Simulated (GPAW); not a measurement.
Crystal: Ir3Rh.

```
Ir Rh
1.0
     3.84034    0.00000    0.00000
     0.00000    3.84034    0.00000
     0.00000    0.00000    3.84034
Ir Rh
3 1
Direct
  0.50000 0.50000 0.00000
  0.00000 0.50000 0.50000
  0.50000 0.00000 0.50000
  0.00000 0.00000 0.00000
```

The cell comes from a database or a generator and needn't be the stable form of this composition.

```yaml
Program: GPAW 26.7.0
Task: relaxation of cell and atoms
Functional: PBEsol
Dispersion: D3
Potentials_or_basis: PAW data sets generated in the run's folder for this functional
Cutoff: 600 eV
Basis: pw
k_mesh: 7 × 7 × 7
Occupations: fermi-dirac, width 0.05 eV
Spin: no spin polarisation
```

At the start: pressure -13.9 GPa; volume 14.16 Å³/atom.

Task: Where does the relaxation end?

Result: Over 4 steps the energy falls by 24.9 meV/atom and the volume is 13.60 Å³/atom (-3.9 %); space group Pm-3m (No. 221, to 0.05 Å).

Step by step:
```tsv
step	energy change (eV)	largest force (eV/Å)	pressure (GPa)	volume (Å³)
1	0.0000	0.0000	-13.90	56.64
2	-0.0543	0.0000	-9.64	55.90
3	-0.0993	0.0000	0.66	54.32
4	-0.0995	0.0000	-0.03	54.42
```

Final structure:
```
Ir Rh
1.0
     3.78953    0.00000    0.00000
     0.00000    3.78953    0.00000
     0.00000    0.00000    3.78953
Ir Rh
3 1
Direct
  0.50000 0.50000 0.00000
  0.00000 0.50000 0.50000
  0.50000 0.00000 0.50000
  0.00000 0.00000 0.00000
```

Caveat: the real-space grid changes only in steps as the cell moves; pairwise dispersion overbinds metals, which lowers pressure and volume.

The PBEsol+D3 cell relaxation behind this (4 atoms in its input) took 2.4 min of wall time on one thread of Arm Neoverse V2. The host was shared with other jobs.
